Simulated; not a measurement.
**TiO2: interstitial Si**

What does interstitial Si do to the electrons of TiO2 (Pbcn host)? The defect is relaxed in a supercell and its densities are compared with the perfect crystal's.

Program: an electronic-structure code. Level of theory: DFT PBE, scalar-relativistic, plane waves, PAW. These are calculated values, not measurements.

### 1 The starting structure

It takes space group Pbcn (No. 60, orthorhombic). Conventional cell: a = 4.515 Å, b = 5.497 Å, c = 4.939 Å, α = 90.00°, β = 90.00°, γ = 90.00°. Ti (site symmetry 2) has 6 O at 1.89 to 2.05 Å in its first shell of neighbours. O (site symmetry 1) has 3 Ti at 1.89 to 2.05 Å in its first shell of neighbours.

Coordinates:

```cif
data_structure
_symmetry_space_group_name_H-M 'Pbcn'
_symmetry_Int_Tables_number 60
_cell_length_a 4.5150
_cell_length_b 5.4970
_cell_length_c 4.9390
_cell_angle_alpha 90.000
_cell_angle_beta 90.000
_cell_angle_gamma 90.000
_cell_volume 122.58
loop_
_atom_site_label
_atom_site_type_symbol
_atom_site_symmetry_multiplicity
_atom_site_Wyckoff_symbol
_atom_site_fract_x
_atom_site_fract_y
_atom_site_fract_z
_atom_site_occupancy
Ti1 Ti 4 c 0.00000 0.17100 0.75000 1
O1 O 8 d 0.28600 0.37600 0.91200 1
```

The runs take a perfect supercell of 48 atoms; the defect goes to fractional position (0.000, 0.750, 0.833).

### 2 The perfect supercell

File input.yaml:

```yaml
crystal:
  lattice:
    - [-4.515, 5.497, 4.939]
    - [4.515, -5.497, 4.939]
    - [4.515, 5.497, -4.939]
  atoms:
    - { symbol: Ti, position: [0.2105, 0.125, 0.0855] }
    - { symbol: Ti, position: [0.7105, 0.625, 0.0855] }
    - { symbol: Ti, position: [0.7105, 0.125, 0.5855] }
    - { symbol: Ti, position: [0.2105, 0.625, 0.5855] }
    - { symbol: Ti, position: [0.0395, 0.125, 0.4145] }
    - { symbol: Ti, position: [0.5395, 0.625, 0.4145] }
    - { symbol: Ti, position: [0.5395, 0.125, 0.9145] }
    - { symbol: Ti, position: [0.0395, 0.625, 0.9145] }
    - { symbol: Ti, position: [0.7895, 0.375, 0.4145] }
    - { symbol: Ti, position: [0.2895, 0.875, 0.4145] }
    - { symbol: Ti, position: [0.2895, 0.375, 0.9145] }
    - { symbol: Ti, position: [0.7895, 0.875, 0.9145] }
    - { symbol: Ti, position: [0.9605, 0.375, 0.0855] }
    - { symbol: Ti, position: [0.4605, 0.875, 0.0855] }
    - { symbol: Ti, position: [0.4605, 0.375, 0.5855] }
    - { symbol: Ti, position: [0.9605, 0.875, 0.5855] }
    - { symbol: O, position: [0.394, 0.349, 0.331] }
    - { symbol: O, position: [0.894, 0.849, 0.331] }
    - { symbol: O, position: [0.894, 0.349, 0.831] }
    - { symbol: O, position: [0.394, 0.849, 0.831] }
    - { symbol: O, position: [0.018, 0.063, 0.169] }
    - { symbol: O, position: [0.518, 0.563, 0.169] }
    - { symbol: O, position: [0.518, 0.063, 0.669] }
    - { symbol: O, position: [0.018, 0.563, 0.669] }
    - { symbol: O, position: [0.856, 0.187, 0.455] }
    - { symbol: O, position: [0.356, 0.687, 0.455] }
    - { symbol: O, position: [0.356, 0.187, 0.955] }
    - { symbol: O, position: [0.856, 0.687, 0.955] }
    - { symbol: O, position: [0.732, 0.401, 0.045] }
    - { symbol: O, position: [0.232, 0.901, 0.045] }
    - { symbol: O, position: [0.232, 0.401, 0.545] }
    - { symbol: O, position: [0.732, 0.901, 0.545] }
    - { symbol: O, position: [0.606, 0.151, 0.169] }
    - { symbol: O, position: [0.106, 0.651, 0.169] }
    - { symbol: O, position: [0.106, 0.151, 0.669] }
    - { symbol: O, position: [0.606, 0.651, 0.669] }
    - { symbol: O, position: [0.982, 0.437, 0.331] }
    - { symbol: O, position: [0.482, 0.937, 0.331] }
    - { symbol: O, position: [0.482, 0.437, 0.831] }
    - { symbol: O, position: [0.982, 0.937, 0.831] }
    - { symbol: O, position: [0.144, 0.313, 0.045] }
    - { symbol: O, position: [0.644, 0.813, 0.045] }
    - { symbol: O, position: [0.644, 0.313, 0.545] }
    - { symbol: O, position: [0.144, 0.813, 0.545] }
    - { symbol: O, position: [0.268, 0.099, 0.455] }
    - { symbol: O, position: [0.768, 0.599, 0.455] }
    - { symbol: O, position: [0.768, 0.099, 0.955] }
    - { symbol: O, position: [0.268, 0.599, 0.955] }
basis:
  ecutwfc: 420
  fft_grid_basis: typed
kpoints:
  mp_grid: { grid: [2, 2, 2] }
hamiltonian:
  xc: pbe
  pseudopotentials: { kind: paw }
scf:
  occupations: { method: gaussian, width: 0.05 }
output:
  forces: true
  stress: false
  eigenvalues: true
  bader: false
  write_density: true
  volumetric_format: npy
```

Launch:

```sh
$ dft run input.yaml --threads 4 --pin off --max-ram 10240MiB --backend cpu --events-out ev --progress --plain --runs-dir out
```

What it wrote, shortened:

```text
Warning: RAYON_NUM_THREADS=4 ignored (pool sized by the plan → 4); use --threads N
[...]
Pseudopotentials: kind: paw
Pseudopotential: Ti, paw, valence charge 12, recommended cutoff 420 eV (normal), Ti.paw
Pseudopotential: O, paw, valence charge 6, recommended cutoff 420 eV (normal), O.paw
Functional definition: PBE
[...]
Crystal: 48 atoms, lattice volume = 490.323 Å³
Basis set: ecut = 420 eV, 9621 PW (Γ), exchange–correlation on 120×120×120 points (8 copies of the dense FFT grid, shifted against one another)
Bands: 240, of which v1, the nominal top of the filled ones, is band 192 counted from 1 (191 counted from 0)
Symmetry: 32 space group operations
Space group: Pbcn (ITA 60), of the structure as read, at distance tolerance 7.9e-5 Å
[...]
SCF iter   7: F=-58217.639517 eV  HF=-58217.639517 eV  |F-HF|=2.30e-8  |Δ(HF+E_count)|=   2.63e-7  Δρ=2.68e-6  dr2=3.97e-8  ethr=2.60e-11  ⟨swp⟩=7.8  Hψ=4035  notcnv=0
[...]
SCF converged after 7 iterations
Free energy (F): -58217.639517 eV
[...]
E sigma→0 (E₀):  -58217.639517 eV
Fermi energy:    10.479556 eV
[...]
--- Forces (eV/Å), atoms counted from 1 ---
  atom   1  Ti    -0.00000000     0.09253022     0.00000000
  atom   2  Ti     0.00000000     0.09253022     0.00000000
  atom   3  Ti     0.00000000     0.09253022    -0.00000000
  atom   4  Ti    -0.00000000     0.09253022     0.00000000
  atom   5  Ti     0.00000000    -0.09253022    -0.00000000
  atom   6  Ti    -0.00000000    -0.09253022     0.00000000
  atom   7  Ti     0.00000000    -0.09253022     0.00000000
  atom   8  Ti     0.00000000    -0.09253022     0.00000000
[...]
--- Band table (eV; the first three rows and the last of 5) ---
[...]
```

Run time: 5.2 s. Hardware: 4 threads of Intel Xeon 6975P-C (Granite Rapids), shared host; peak memory 2.7 GiB.

### 3 Relaxing the defect cell

Atoms within 3.2 Å of the site are nudged at random by about 0.03 Å, and the nearest get small starting moments, so that symmetry and spin can break.

File input.yaml:

```yaml
crystal:
  lattice:
    - [-4.515, 5.497, 4.939]
    - [4.515, -5.497, 4.939]
    - [4.515, 5.497, -4.939]
  atoms:
    - { symbol: Ti, position: [0.2083520367, 0.1202158376, 0.0784539993] }
    - { symbol: Ti, position: [0.7105, 0.625, 0.0855] }
    - { symbol: Ti, position: [0.7105, 0.125, 0.5855] }
    - { symbol: Ti, position: [0.2115131239, 0.6219546327, 0.5845133163] }
    - { symbol: Ti, position: [0.0395, 0.125, 0.4145] }
    - { symbol: Ti, position: [0.5395, 0.625, 0.4145] }
    - { symbol: Ti, position: [0.5395, 0.125, 0.9145] }
    - { symbol: Ti, position: [0.0360384724, 0.6209762523, 0.9131758186], spin: 0.5 }
    - { symbol: Ti, position: [0.7854990224, 0.3761762587, 0.4163623964] }
    - { symbol: Ti, position: [0.2895, 0.875, 0.4145] }
    - { symbol: Ti, position: [0.2895, 0.375, 0.9145] }
    - { symbol: Ti, position: [0.784846653, 0.8759013563, 0.9197966815] }
    - { symbol: Ti, position: [0.9605, 0.375, 0.0855] }
    - { symbol: Ti, position: [0.4605, 0.875, 0.0855] }
    - { symbol: Ti, position: [0.4605, 0.375, 0.5855] }
    - { symbol: Ti, position: [0.9587774717, 0.866591164, 0.5771234703] }
    - { symbol: O, position: [0.394, 0.349, 0.331] }
    - { symbol: O, position: [0.894, 0.849, 0.331] }
    - { symbol: O, position: [0.894, 0.349, 0.831] }
    - { symbol: O, position: [0.394, 0.849, 0.831] }
    - { symbol: O, position: [0.0104930316, 0.0532765039, 0.1690695069] }
    - { symbol: O, position: [0.518, 0.563, 0.169] }
    - { symbol: O, position: [0.518, 0.063, 0.669] }
    - { symbol: O, position: [0.0188000572, 0.5641463793, 0.6724734888], spin: 0.5 }
    - { symbol: O, position: [0.856, 0.187, 0.455] }
    - { symbol: O, position: [0.356, 0.687, 0.455] }
    - { symbol: O, position: [0.356, 0.187, 0.955] }
    - { symbol: O, position: [0.8519406675, 0.6828599445, 0.9542539037] }
    - { symbol: O, position: [0.732, 0.401, 0.045] }
    - { symbol: O, position: [0.2295634461, 0.8997034033, 0.0426727084] }
    - { symbol: O, position: [0.232, 0.401, 0.545] }
    - { symbol: O, position: [0.732, 0.901, 0.545] }
    - { symbol: O, position: [0.606, 0.151, 0.169] }
    - { symbol: O, position: [0.106, 0.651, 0.169] }
    - { symbol: O, position: [0.106, 0.151, 0.669] }
    - { symbol: O, position: [0.6066557165, 0.6518705998, 0.6684133447] }
    - { symbol: O, position: [0.982, 0.437, 0.331] }
    - { symbol: O, position: [0.482, 0.937, 0.331] }
    - { symbol: O, position: [0.482, 0.437, 0.831] }
    - { symbol: O, position: [0.9760722832, 0.941922129, 0.8350143678], spin: 0.5 }
    - { symbol: O, position: [0.144, 0.313, 0.045] }
    - { symbol: O, position: [0.644, 0.813, 0.045] }
    - { symbol: O, position: [0.644, 0.313, 0.545] }
    - { symbol: O, position: [0.1379192533, 0.8094561984, 0.5499799176] }
    - { symbol: O, position: [0.268, 0.099, 0.455] }
    - { symbol: O, position: [0.7647270103, 0.5978633093, 0.4565861383] }
    - { symbol: O, position: [0.768, 0.099, 0.955] }
    - { symbol: O, position: [0.268, 0.599, 0.955] }
    - { symbol: Si, position: [-0.0029001208, 0.7507498671, 0.8361141502], spin: 0.5 }
magnetization:
  spin_polarized: true
basis:
  ecutwfc: 420
  fft_grid_basis: typed
kpoints:
  mp_grid: { grid: [2, 2, 2] }
hamiltonian:
  xc: pbe
  pseudopotentials: { kind: paw }
scf:
  occupations: { method: gaussian, width: 0.05 }
output:
  forces: true
  stress: false
  eigenvalues: false
  bader: false
  write_density: false
  volumetric_format: npy
  populations: true
relax:
  adjacent_minimum: "off"
  max_steps: 30
  f_tol: 0.05
```

Launch:

```sh
$ dft run input.yaml --threads 4 --pin off --max-ram 10240MiB --backend cpu --events-out ev --progress --plain --runs-dir out
```

What it wrote:

```text
settings of this run that can trade accuracy for cost: output.eigenvalues: false. Do not mix this run's numbers with those of runs without the same settings; the input reference describes each key
Warning: RAYON_NUM_THREADS=4 ignored (pool sized by the plan → 4); use --threads N
Engine: dft, x86_64-unknown-linux-gnu
[... 3 set-up lines as earlier in the session ...]
Pseudopotential: Si, paw, valence charge 4, recommended cutoff 420 eV (normal), Si.paw
[... 1 set-up line as earlier in the session ...]
  parameter kappa = 0.804
  parameter beta = 0.06672455060314922
  exchange = pbe_x(kappa = kappa, mu = beta*pi^2/3)
  correlation = pbe_c(beta = beta)
Crystal: 49 atoms, lattice volume = 490.323 Å³
Basis set: ecut = 420 eV, 9621 PW (Γ), exchange–correlation on 120×120×120 points (8 copies of the dense FFT grid, shifted against one another)
Bands: 244, of which v1, the nominal top of the filled ones, is band 194 counted from 1 (193 counted from 0)
Symmetry: 1 space group operations
Space group: P1 (ITA 1), of the structure as read, at distance tolerance 7.9e-5 Å
Magnetic group: BNS 1.1 (UNI 1), of the structure as read, at distance tolerance 7.9e-5 Å
k-points: 8
Non-local potential: Ti, projectors of the file, l = 0: 3, l = 1: 2, l = 2: 3, l = 3: 1
Non-local potential: O, projectors of the file, l = 0: 2, l = 1: 2, l = 2: 1
Non-local potential: Si, projectors of the file, l = 0: 2, l = 1: 2, l = 2: 2
PAW form: soft (Blöchl's): semilocal exchange-correlation on the pseudo side does not see the compensation charge
PAW one-centre angular grid: Ti, 590 points (default); XC on 64 Gauss nodes
PAW one-centre angular grid: O, 110 points (default); XC on 64 Gauss nodes
PAW one-centre angular grid: Si, 110 points (default); XC on 64 Gauss nodes
Initial density: superposition of atomic densities (chi_scale 0.1, normalization cell, long waves kept (reshape's long-wave potential 0.11 eV rms))
Starting moments: Σ|m| = 2 μB on 4 of 49 sites
Initial wavefunctions: pseudopotential atomic-orbital guess
Functional: x = pbe(κ = 0.804, μ = 0.2195149727645171), c = pbe(β = 0.06672455060314922)
SCF iter   1: F=—  HF=-58831.049855 eV  |F-HF|=—  |Δ(HF+E_count)|=         —  Δρ=3.81e-2 (↑3.81e-2 ↓3.67e-2)  dr2=2.78e1  dr2_m=3.45e-1  M=0.584 μB ∫|m|=0.847 μB  β_m=0.30  ethr=3.10e-3  ⟨swp⟩=6.0  Hψ=15048  notcnv=0  defer=40
Mixer restart at iter 1: flushing history
preconditioner: auto → Kerker (q_TF=auto, 2.624 Å⁻¹)  [metal: Δε(μ)=0.018 eV  Ē_g=10.015 eV  σ=0.050 eV  W_gap=0.19  n_scr=154 (ndim 8)  ℏωp=27.0 eV  f_vac=0.000  D(μ)=18.70/eV (n_scr^D=154)]
spin=Collinear: Kerker preconditioning applied to the charge; magnetization (m = ρ↑ − ρ↓) channel mixes plain (no charge-response kernel on spin).
SCF iter   2: F=—  HF=-58832.895878 eV  |F-HF|=—  |Δ(HF+E_count)|=    1.85e0  Δρ=2.59e-2 (↑2.59e-2 ↓2.59e-2)  dr2=1.36e1  dr2_m=2.17e-1  M=1.248 μB ∫|m|=1.313 μB  β_m=0.50  ethr=3.10e-3  ⟨swp⟩=3.0  Hψ=7412  notcnv=0  defer=613
SCF iter   3: F=—  HF=-58838.220384 eV  |F-HF|=—  |Δ(HF+E_count)|=    5.32e0  Δρ=1.84e-2 (↑1.84e-2 ↓1.69e-2)  dr2=8.65e0  dr2_m=8.60e-2  M=1.097 μB ∫|m|=1.215 μB  β_m=0.61  ethr=3.10e-3  ⟨swp⟩=2.3  Hψ=7134  notcnv=0  defer=602
SCF iter   4: F=—  HF=-58839.289143 eV  |F-HF|=—  |Δ(HF+E_count)|=    1.07e0  Δρ=1.40e-2 (↑1.40e-2 ↓8.70e-3)  dr2=3.59e0  dr2_m=1.01e-1  M=1.844 μB ∫|m|=1.926 μB  β_m=0.58  ethr=2.23e-3  ⟨swp⟩=2.0  Hψ=6945  notcnv=0  defer=615
SCF iter   5: F=—  HF=-58838.752457 eV  |F-HF|=—  |Δ(HF+E_count)|=   5.37e-1  Δρ=8.36e-3 (↑8.36e-3 ↓4.50e-3)  dr2=9.49e-1  dr2_m=5.44e-2  M=1.952 μB ∫|m|=2.085 μB  β_m=0.57  ethr=9.25e-4  ⟨swp⟩=2.1  Hψ=5846  notcnv=0  defer=581
SCF iter   6: F=—  HF=-58838.941069 eV  |F-HF|=—  |Δ(HF+E_count)|=   1.89e-1  Δρ=5.59e-3 (↑5.59e-3 ↓2.84e-3)  dr2=3.73e-1  dr2_m=2.58e-2  M=1.999 μB ∫|m|=2.161 μB  β_m=0.64  ethr=2.44e-4  ⟨swp⟩=2.0  Hψ=7139  notcnv=0  defer=581
[... 120 lines left out ...]
    - { symbol: O, position: [0.39793688439201136, 0.842018741809426, 0.8260070870969268] }
    - { symbol: O, position: [0.011645364123578722, 0.07970089618998438, 0.16813730239807498] }
    - { symbol: O, position: [0.5244267158164513, 0.5697989253058017, 0.17642177485013383] }
    - { symbol: O, position: [0.5121570383939141, 0.07448397577926227, 0.672113152838274] }
    - { symbol: O, position: [0.017795938664143827, 0.5787752790416258, 0.6865061624054031] }
    - { symbol: O, position: [0.8481163963326132, 0.17763003215498613, 0.44462852331431907] }
    - { symbol: O, position: [0.3544110961923175, 0.6784702589601556, 0.44430441146813837] }
    - { symbol: O, position: [0.3424129486566869, 0.1680342031795267, 0.9447191697493892] }
    - { symbol: O, position: [0.86957167936609, 0.6758174146441085, 0.9230518089388159] }
    - { symbol: O, position: [0.7310810924885017, 0.40159948851601923, 0.05955648000429414] }
    - { symbol: O, position: [0.2087860416928617, 0.8958116022143363, 0.031928025815148975] }
    - { symbol: O, position: [0.23629066525275225, 0.4104097445915832, 0.5587409652298216] }
    - { symbol: O, position: [0.7324159785266385, 0.9077035379962127, 0.5493234309798978] }
    - { symbol: O, position: [0.5912890440803986, 0.15527063850786355, 0.17370477975863263] }
    - { symbol: O, position: [0.09236502920200315, 0.6517509914419969, 0.18938706104608014] }
    - { symbol: O, position: [0.10359124683164941, 0.1604910814113206, 0.6724149700429393] }
    - { symbol: O, position: [0.6005882870693549, 0.6600902845518071, 0.6780892983708671] }
    - { symbol: O, position: [0.9835605813758737, 0.4253468551483761, 0.33956617478167844] }
    - { symbol: O, position: [0.4658752694390311, 0.9210029638074142, 0.31689765654418134] }
    - { symbol: O, position: [0.4936867593536485, 0.42792355652529135, 0.8271743651461793] }
    - { symbol: O, position: [0.9745037265078826, 0.9249082489144885, 0.8174139955955141] }
    - { symbol: O, position: [0.15197485917389666, 0.3319701957841516, 0.058706534379424684] }
    - { symbol: O, position: [0.646499642017983, 0.8223171872004016, 0.06505858318137601] }
    - { symbol: O, position: [0.6514435025537976, 0.325857095622296, 0.5562531320323347] }
    - { symbol: O, position: [0.14807913700256836, 0.8233689495931222, 0.5626570333320453] }
    - { symbol: O, position: [0.26636043958062794, 0.09729881249307393, 0.43782223687914856] }
    - { symbol: O, position: [0.7757778672943204, 0.599791669545719, 0.45205550170677766] }
    - { symbol: O, position: [0.7525163913297627, 0.08603954712026232, 0.9424186329791338] }
    - { symbol: O, position: [0.2803540346153027, 0.5901807452434615, 0.9432489665696632] }
    - { symbol: Si, position: [0.011226121193696835, 0.7680943818268265, 0.8444893449937373] }
--- Löwdin populations: 49 sites ---
  site symbol       q [e]    m [muB]
     0     Ti     10.7170    -0.2288
     1     Ti     10.7077    -0.3561
     2     Ti     10.6763    -0.1791
     3     Ti     10.6822    -0.1635
     4     Ti     10.6873    -0.2259
     5     Ti     10.6814    -0.1735
     6     Ti     10.6827    -0.1893
     7     Ti     10.8138    -0.4383
     8     Ti     10.6811    -0.1546
     9     Ti     10.6954    -0.2260
    10     Ti     10.7212    -0.3357
    11     Ti     10.7117    -0.1751
    12     Ti     10.7514    -0.4718
    13     Ti     10.6851    -0.2429
    14     Ti     10.6825    -0.1774
    15     Ti     10.7175    -0.2850
    16      O      6.6110     0.0099
    17      O      6.6235     0.0130
    18      O      6.5829     0.0073
    19      O      6.6550     0.0056
    20      O      6.6712     0.0115
    21      O      6.6250     0.0114
    22      O      6.6360     0.0106
    23      O      6.7585    -0.0032
    24      O      6.6471     0.0088
    25      O      6.6254     0.0057
    26      O      6.6276     0.0099
    27      O      6.7783    -0.0012
    28      O      6.6426     0.0159
    29      O      6.7628    -0.0035
    30      O      6.6432     0.0104
    31      O      6.6326     0.0090
    32      O      6.6251     0.0091
    33      O      6.6033     0.0026
    34      O      6.6418     0.0157
    35      O      6.6526     0.0061
    36      O      6.6455     0.0075
    37      O      6.6523     0.0091
    38      O      6.6334     0.0093
    39      O      6.7525    -0.0000
    40      O      6.6327     0.0045
    41      O      6.6119     0.0074
    42      O      6.6421     0.0073
    43      O      6.6610     0.0145
    44      O      6.6481     0.0099
    45      O      6.6597     0.0103
    46      O      6.5916     0.0092
    47      O      6.6200     0.0165
    48     Si      2.4665    -0.0067
  spilling = 0.003718 (of n_electrons = 388.000000)
settings of this run that can trade accuracy for cost: output.eigenvalues: false. Do not mix this run's numbers with those of runs without the same settings; the input reference describes each key
```

It took 11 min on 4 threads of Intel Xeon 6975P-C (Granite Rapids), shared host; peak memory 6.5 GiB.

```csv
step,energy from step 1 (eV),largest force component (eV/Å)
1,0.000,27.196
2,-7.376,10.346
3,-10.557,4.847
4,-11.916,1.732
5,-12.247,0.776
6,-12.288,0.466
7,-12.351,0.161
8,-12.366,0.061
9,-12.368,0.025
```

[end of part 1 of 4]
